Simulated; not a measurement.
# K (Fm-3m): SCF with some post-processing, by script

Aim: an SCF with some post-processing, for K (Fm-3m), run from a script.

This is K in the fcc structure; at room conditions it is bcc.

Program: an electronic-structure code through its Python package. Level of theory: DFT LDA, plane waves, PAW. These are calculated values, not measurements.

## (1) The system

Symmetry: Fm-3m, No. 225, cubic system. Conventional cell: a = 5.048 Å, b = 5.048 Å, c = 5.048 Å, α = 90.00°, β = 90.00°, γ = 90.00°. K (site symmetry m-3m) has 12 K at 3.57 Å as nearest neighbours.

Input file k.xyz:

```xyz
1
Lattice="0.0 2.524 2.524 2.524 0.0 2.524 2.524 2.524 0.0" Properties=species:S:1:pos:R:3 pbc="T T T"
K     0.00000000    0.00000000    0.00000000
```

## (2) The code

Input file k.py:

```python
'''Bonding analysis of K.'''

from pathlib import Path

import dft as az
from ase import Atoms
from ase.io import write
import numpy as np
from pymatgen.core import Structure

config = {
    'functional': 'lda',
    'kspacing': 0.26,
    'width_ev': 0.15,
}

material = az.Crystal.from_extxyz('k.xyz')

calculation = material.calculation()
calculation = calculation.functional(config['functional'])
calculation = calculation.pseudopotentials('paw')
calculation = calculation.kpoints(spacing=config['kspacing']).occupations(az.OccupationsMethod.FERMI_DIRAC, width=config['width_ev'])
calculation = calculation.populations().density()
calculation = calculation.potential()
calculation = calculation.electron_localization_function().output_files(volumetric_format='npy')
calculation = calculation.cutoff_correction(756)
history = []
res = calculation.session().plan().execute(on_event=lambda event: history.append(event['data']['dr2_ev']) if event['event'] == 'scf_iter' else None)
r = res.report
print('density residual by iteration (eV):', ' '.join(f'{value:.1e}' for value in history[:40]))

n_atoms = len(r['lattice']['sites'])
print('F =', round(r['free_energy_ev'], 4), 'eV for', n_atoms, 'atoms')
print('E(sigma -> 0) =', round(r['energy_sigma0_ev'], 4), 'eV, TS =', round(r['entropy_ts_ev'], 5), 'eV')
print('closed by', r['closed_by'], 'after', r['n_iterations'], 'iterations')

files = Path(res.write_results('tables'))
print((files / 'populations.tsv').read_text())

folder = Path(res.write_results('fields'))
print('densities in e/A^3, potentials in eV, ELF without unit')
for name in sorted(p.name for p in folder.glob('*.npy')):
    field = np.load(folder / name)
    print(f'{name:16s} {str(field.shape):16s} min {field.min():10.4f}  mean {field.mean():10.4f}  max {field.max():10.4f}')

final = Structure(res.lattice.cell_ang, [s.symbol for s in res.lattice.sites], [s.position_frac for s in res.lattice.sites])
distances = np.array([n.nn_distance for shell in final.get_all_neighbors(5.0) for n in shell])
values, counts = np.unique(distances.round(2), return_counts=True)
print('distance (A)  neighbours per atom')
for value, count in list(zip(values, counts))[:14]:
    print(f'{value:10.2f} {count / len(final):10.2f}')

# estimate of what a larger basis would gain, without a second SCF
estimate = r.get('cutoff_correction')
if estimate:
    print('towards {} eV the energy would change by {:.2f} meV/atom'.format(estimate['reference_ecutwfc_ev'], 1000 * estimate['energy_ev'] / len(res.lattice.sites)))

for term in (az.EnergyTerm.SMEARING, az.EnergyTerm.DISPERSION):
    print(f'F without {term.name.lower()}: {az.free_energy_without(r, term):.5f} eV')

image = Atoms([s.symbol for s in res.lattice.sites], positions=[s.position_ang for s in res.lattice.sites], cell=res.lattice.cell_ang, pbc=True)
write('final.extxyz', image)
```

## (3) What the engine is handed

The engine receives this input:

```yaml
crystal:
  lattice:
    - [0.0, 2.524, 2.524]
    - [2.524, 0.0, 2.524]
    - [2.524, 2.524, 0.0]
  atoms:
    - { symbol: K, position: [0.0, 0.0, 0.0] }
kpoints:
  mp_grid:
    kspacing: 0.26
hamiltonian:
  xc: lda
  pseudopotentials:
    kind: paw
scf:
  occupations:
    method: fermi_dirac
    width: 0.15
output:
  write_density: true
  write_potential: true
  volumetric_format: npy
  populations: true
  elf: true
  cutoff_correction: 756.0
```

## (4) Running it

Launch:

```bash
$ python k.py
```

The program printed:

```text
DeckWarning: basis.ecutwfc = 420 eV, auto-derived from the records' recommended cutoffs: set by K (normal level)
density residual by iteration (eV): 5.0e-03 2.0e-03 2.0e-05 2.9e-06 4.8e-08 1.9e-09
F = -1495.6502 eV for 1 atoms
E(sigma -> 0) = -1495.6222 eV, TS = 0.05595 eV
closed by deck_thresholds after 6 iterations
# site	symbol	l	j	q
# orbitals = lowdin
# n_electrons = 9.000000
# spilling = 0.010607
0	K	0_3S	-	1.976148
0	K	0_4S	-	0.943299
0	K	1_3P	-	5.985092

densities in e/A^3, potentials in eV, ELF without unit
elf.npy          (24, 24, 24)     min     0.0684  mean     0.2626  max     0.8758
rho.npy          (24, 24, 24)     min     0.0419  mean     0.2799  max     4.2869
v_es.npy         (24, 24, 24)     min   -48.9743  mean     2.6221  max     8.6477
v_tot.npy        (24, 24, 24)     min   -78.7658  mean    -5.8921  max     2.3723
distance (A)  neighbours per atom
      3.57      12.00
towards 756.0 eV the energy would change by -0.14 meV/atom
F without smearing: -1495.59423 eV
F without dispersion: -1495.65017 eV
```

(Warnings from the package without file and line.)

Wall time 1.4 s (1 thread of Arm Neoverse V2, shared host); peak memory 0.38 GiB.

final.extxyz, as written:

```xyz
1
Lattice="0.0 2.524 2.524 2.524 0.0 2.524 2.524 2.524 0.0" Properties=species:S:1:pos:R:3 pbc="T T T"
K        0.00000000       0.00000000       0.00000000
```

Lines on the test bed's own set-up are left out of the output.

## (5) What the engine kept of the run

From the engine's report, whether the script printed it or not:

| item | value |
| --- | --- |
| SCF cycles in all | 6 |
| k-points solved | 35 |
| plane waves | 609 |
| bands | 9 |
| valence electrons | 9 |
| free energy (eV) | -1495.65017 |
| Fermi level (eV) | 6.765 |

## (6) Density on the grid

Axes a, b and c in the maps are those of this run's conventional cell (a, b, c = 5.048, 5.048, 5.048 Å).

Density in a lattice plane of the grid's cell (edges 5.05 and 5.05 Å, at 0.000 of the third edge), which holds K.

Values in e/Å³, 12 rows by 12 columns:
```
3.65 2.48 0.63 0.11 0.05 0.05 0.05 0.05 0.05 0.11 0.63 2.48
1.02 0.63 0.19 0.06 0.05 0.05 0.05 0.05 0.05 0.06 0.19 0.63
0.14 0.11 0.06 0.05 0.06 0.11 0.14 0.11 0.06 0.05 0.06 0.11
0.05 0.05 0.05 0.06 0.19 0.63 1.02 0.63 0.19 0.06 0.05 0.05
0.05 0.05 0.05 0.11 0.63 2.48 3.65 2.48 0.63 0.11 0.05 0.05
0.05 0.05 0.05 0.14 1.02 3.65 4.21 3.65 1.02 0.14 0.05 0.05
0.05 0.05 0.05 0.11 0.63 2.48 3.65 2.48 0.63 0.11 0.05 0.05
0.05 0.05 0.05 0.06 0.19 0.63 1.02 0.63 0.19 0.06 0.05 0.05
0.14 0.11 0.06 0.05 0.06 0.11 0.14 0.11 0.06 0.05 0.06 0.11
1.02 0.63 0.19 0.06 0.05 0.05 0.05 0.05 0.05 0.06 0.19 0.63
3.65 2.48 0.63 0.11 0.05 0.05 0.05 0.05 0.05 0.11 0.63 2.48
4.21 3.65 1.02 0.14 0.05 0.05 0.05 0.05 0.05 0.14 1.02 3.65
```
Columns run along the first of these edges and rows up along the second, over one cell in 12 and 12 even steps from the bottom left corner. Atoms in the plane (fractional): K at (0.00, 0.00), K at (0.50, 0.50).

ELF in the same plane.

Ten even steps from '0' (0.08) to '9' (0.87):
```
789984101356665310148998
999963001244444210036999
998730001111111110013689
664200000000000000000246
110000000001110000000001
000000000246664200000000
111110003789998631001111
444210036999999963001244
665310148998789984101356
765300159997579995100356
665310148998789984101356
444210036999999963001244
111110013689998730001111
000000000246664200000000
110000000001110000000001
664200000000000000000246
998631001111111110003789
999963001244444210036999
789984101356665310148998
579995100356765300159997
```
Columns run along the first of these edges and rows up along the second, over one cell in 24 and 20 even steps from the bottom left corner. Atoms in the plane (fractional): K at (0.00, 0.00), K at (0.50, 0.50).

Both are smooth fields of the valence electrons: close to the nuclei they are not physical.

Outside the cores ELF peaks at 0.63 between the atoms, 2.5 Å from K.

## (7) Results

| quantity | value |
| --- | --- |
| free energy | -1495.6502 eV |
| gap on the mesh | none |
| highest ELF outside the cores | 0.63, between the atoms |

**Reading.** The mesh shows no gap. For a metal this k-point mesh is coarse: on a finer one energies can move by several to tens of meV an atom and pressures by half a GPa or more, differences at one mesh by less. Grid values close to the nuclei reflect the PAW or pseudopotential construction, not the all-electron fields. This isn't the structure that K takes at ambient conditions.
